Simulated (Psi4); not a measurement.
# TPSSh/def2-SVPD run of SiHCl3 (trichlorosilane)

What is the vertical singlet–triplet gap of SiHCl3 (trichlorosilane) at TPSSh/def2-SVPD? 

The results are computed with Psi4 1.11.

5 further runs of the same task are left out: 4 that didn't finish, 1 set aside as unsound or not needed. Runs told in other sessions of the task aren't counted.

**What was measured.**

NIST CCCBDB quotes, for the gas: dipole moment 0.86 D.

The results are compared with them further down.

## Step 1: The structure to begin with

SiHCl3: 5 atoms, total charge 0, spin state singlet. As SMILES, `Cl[SiH](Cl)Cl`. Geometry: relaxed at PBE0-D4/def2-TZVP.

Bond lengths: Cl1–Si2 2.030 Å, Si2–Cl3 2.030 Å, Si2–Cl4 2.030 Å, Si2–H5 1.469 Å. Angles: Cl1–Si2–Cl3 109.5°, Cl1–Si2–Cl4 109.5°, Cl3–Si2–Cl4 109.5°, Cl1–Si2–H5 109.5°, Cl3–Si2–H5 109.4°, Cl4–Si2–H5 109.4°.

## Step 2: Energy and gradient at TPSSh/def2-SVPD

job.inp

```
memory 2.2 GB

molecule mol {
  0 1
  Cl
  Si 1 2.029671
  Cl 2 2.029635 1 109.49501
  Cl 2 2.029674 3 109.49494 1 -120.06075
  H 2 1.469038 3 109.44024 1 119.96989
  symmetry c1
  no_reorient
  no_com
}

set {
  basis def2-SVPD
  reference rks
  puream true
  e_convergence 1e-09
  d_convergence 1e-08
  scf_type pk
  dft_radial_points 99
  dft_spherical_points 590
}

e_tot, wfn = gradient("tpssh", return_wfn=True)
oeprop(wfn, "MAYER_INDICES", "WIBERG_LOWDIN_INDICES", "DIPOLE", title="TPSSH")
```

Launch:

```sh
$ psi4 job.inp job.out -n 1
```

job.out:

```text
[...]
  Running in c1 symmetry.
[...]
  Nuclear repulsion =  338.990824912152789
[...]
  Multiplicity = 1
[...]
  Nalpha       = 33
  Nbeta        = 33
[...]
    Number of basis functions: 113
[...]
   @RKS iter   1: -1670.35483739105916    1.30195e-01   2.72625e-03 DIIS/ADIIS
[...]
   @RKS iter   9: -1670.40160021378756   -1.93268e-11   6.66647e-09 DIIS
[...]
    Orbital Energies [Eh]
    ---------------------
    Doubly Occupied:
       1A   -101.387346     2A   -101.387338     3A   -101.387335
       4A    -66.108783     5A     -9.411914     6A     -9.411912
       7A     -9.411907     8A     -7.165114     9A     -7.165109
      10A     -7.165106    11A     -7.158514    12A     -7.158511
      13A     -7.158488    14A     -7.158467    15A     -7.158457
      16A     -7.158453    17A     -5.336989    18A     -3.690115
      19A     -3.690115    20A     -3.686008    21A     -0.862467
      22A     -0.825682    23A     -0.825681    24A     -0.543188
      25A     -0.430568    26A     -0.430566    27A     -0.427651
      28A     -0.358794    29A     -0.358792    30A     -0.337702
      31A     -0.337700    32A     -0.333923    33A     -0.323273
[...]
  @RKS Final Energy: -1670.40160021378756
   => Energetics <=
    Nuclear Repulsion Energy =            338.9908249121527888
    One-Electron Energy =               -2982.0902360874315491
    Two-Electron Energy =                1068.5051824282054440
    DFT Exchange-Correlation Energy =     -95.8073714667140734
    Empirical Dispersion Energy =           0.0000000000000000
    VV10 Nonlocal Energy =                  0.0000000000000000
    Total Energy =                      -1670.4016002137875603
[...]
  -Total Gradient:
     Atom            X                  Y                   Z
    ------   -----------------  -----------------  -----------------
       1       -0.000073629243     0.000044156227     0.012300969295
       2        0.009923998298    -0.005732621081    -0.004043450031
       3       -0.000048140549     0.011630275320    -0.004086709439
       4       -0.010083385027    -0.005749390075    -0.004064711654
       5        0.000278830811    -0.000168755831    -0.000110555843
[...]
 Multipole Moments:
 ------------------------------------------------------------------------------------
     Multipole            Electronic (a.u.)      Nuclear  (a.u.)        Total (a.u.)
 ------------------------------------------------------------------------------------
 L = 1.  Multiply by 2.5417464519 to convert [e a0] to [Debye]
 Dipole X            :          1.6060772           -1.8842050           -0.2781279
 Dipole Y            :         -0.9259386            1.0863647            0.1604261
 Dipole Z            :         -0.6546663            0.7680026            0.1133363
 Magnitude           :                                                    0.3404949
[...]
```

Wall time 26 s (1 thread of AMD EPYC 9R45 (Zen 5), shared host); peak memory 0.84 GiB.

## Step 3: The triplet, same level

calc.py

```python
import psi4

psi4.set_memory('2200 MB')
psi4.set_num_threads(1)
psi4.set_output_file('cl3hsi.out', False)

molecule = psi4.geometry("""
0 3
Cl     1.690930    -0.571430     0.891880
Si    -0.081300    -0.012690     0.075440
Cl     0.017700     1.933700    -0.491290
Cl    -0.476020    -1.170520    -1.544190
H     -1.151310    -0.179060     1.068150
symmetry c1
""")

psi4.set_options({
    'basis': 'def2-SVPD',
    'reference': 'uks',
    'puream': True,
    'e_convergence': 1e-09,
    'd_convergence': 1e-08,
    'scf_type': 'pk',
    'dft_radial_points': 99,
    'dft_spherical_points': 590,
    'maxiter': 100,
})

energy_value, wavefunction = psi4.gradient('tpssh', return_wfn=True)
print('gradient / Eh bohr^-1')
print(energy_value.np.round(6))
print(f'energy = {wavefunction.energy():.10f} Eh')
```

Launch:

```sh
$ python calc.py
```

cl3hsi.out, cut to the lines that bear on the results:

```text
[...]
  Running in c1 symmetry.
[...]
  Nuclear repulsion =  338.990847764318517
[...]
  Multiplicity = 3
[...]
  Nalpha       = 34
  Nbeta        = 32
[...]
    Number of basis functions: 113
[...]
   @UKS iter   1: -1670.08279529657648    4.02237e-01   2.63127e-03 ADIIS/DIIS
[...]
   @UKS iter  17: -1670.13589037261499   -1.59162e-11   3.00817e-09 DIIS
[...]
   @S^2 Observed:                2.004776240E+00
[...]
  @UKS Final Energy: -1670.13589037261499
   => Energetics <=
    Nuclear Repulsion Energy =            338.9908477643185165
    One-Electron Energy =               -2981.5854766894444765
    Two-Electron Energy =                1068.2497341537887223
    DFT Exchange-Correlation Energy =     -95.7909956012776149
    Empirical Dispersion Energy =           0.0000000000000000
    VV10 Nonlocal Energy =                  0.0000000000000000
    Total Energy =                      -1670.1358903726149947
  UHF NO Occupations:
  HONO-2 :   32  A 1.9994266
  HONO-1 :   33  A 1.0000000
[...]
 Multipole Moments:
 ------------------------------------------------------------------------------------
     Multipole            Electronic (a.u.)      Nuclear  (a.u.)        Total (a.u.)
 ------------------------------------------------------------------------------------
 L = 1.  Multiply by 2.5417464519 to convert [e a0] to [Debye]
 Dipole X            :          1.4966942           -1.6800177           -0.1833234
 Dipole Y            :          0.2329712           -0.2613269           -0.0283558
 Dipole Z            :         -1.3886384            1.5586836            0.1700452
 Magnitude           :                                                    0.2516484
[...]
  -Total Gradient:
     Atom            X                  Y                   Z
    ------   -----------------  -----------------  -----------------
       1       -0.066679983101     0.026000008384    -0.045456604315
       2        0.023229431509     0.003569565554    -0.021539605011
       3        0.006322398511    -0.083157266470     0.014826187815
       4        0.027833653745     0.052129744047     0.060794645972
       5        0.009291492146     0.001434159417    -0.008617979230
[...]
```

On the terminal:

```text
gradient / Eh bohr^-1
[[-0.06668   0.026    -0.045457]
 [ 0.023229  0.00357  -0.02154 ]
 [ 0.006322 -0.083157  0.014826]
 [ 0.027834  0.05213   0.060795]
 [ 0.009291  0.001434 -0.008618]]
energy = -1670.1358903726 Eh
```

Run time: 66 s. Hardware: 1 thread of AMD EPYC 9R45 (Zen 5), shared host; peak memory 0.84 GiB.

## Step 4: Outcome

At TPSSh/def2-SVPD:

| quantity | value |
| --- | --- |
| singlet: total energy | -1670.40160 Eh |
| singlet: dipole moment | 0.87 D |
| singlet: HOMO energy | -8.80 eV |
| singlet: LUMO energy | -0.77 eV |
| singlet: HOMO–LUMO gap | 8.03 eV |
| singlet: largest force on an atom | 0.634 eV/Å |
| triplet: total energy | -1670.13589 Eh |
| triplet: dipole moment | 0.64 D |
| triplet: HOMO energy (highest over α and β) | -1.80 eV |
| triplet: ⟨S²⟩ | 2.005 |
| triplet: largest force on an atom | 4.360 eV/Å |
| vertical energy of the triplet above the singlet | 7.230 eV |

**Reading.** At this shape the triplet lies 7.23 eV (167 kcal/mol) above the singlet. The largest force (singlet) is 0.63 eV/Å: the shape isn't a stationary point for this species at this level. At TPSSh/def2-SVPD: Experiment gives 0.86 D for the dipole moment (NIST CCCBDB), so the computed value is within 0.01 D.
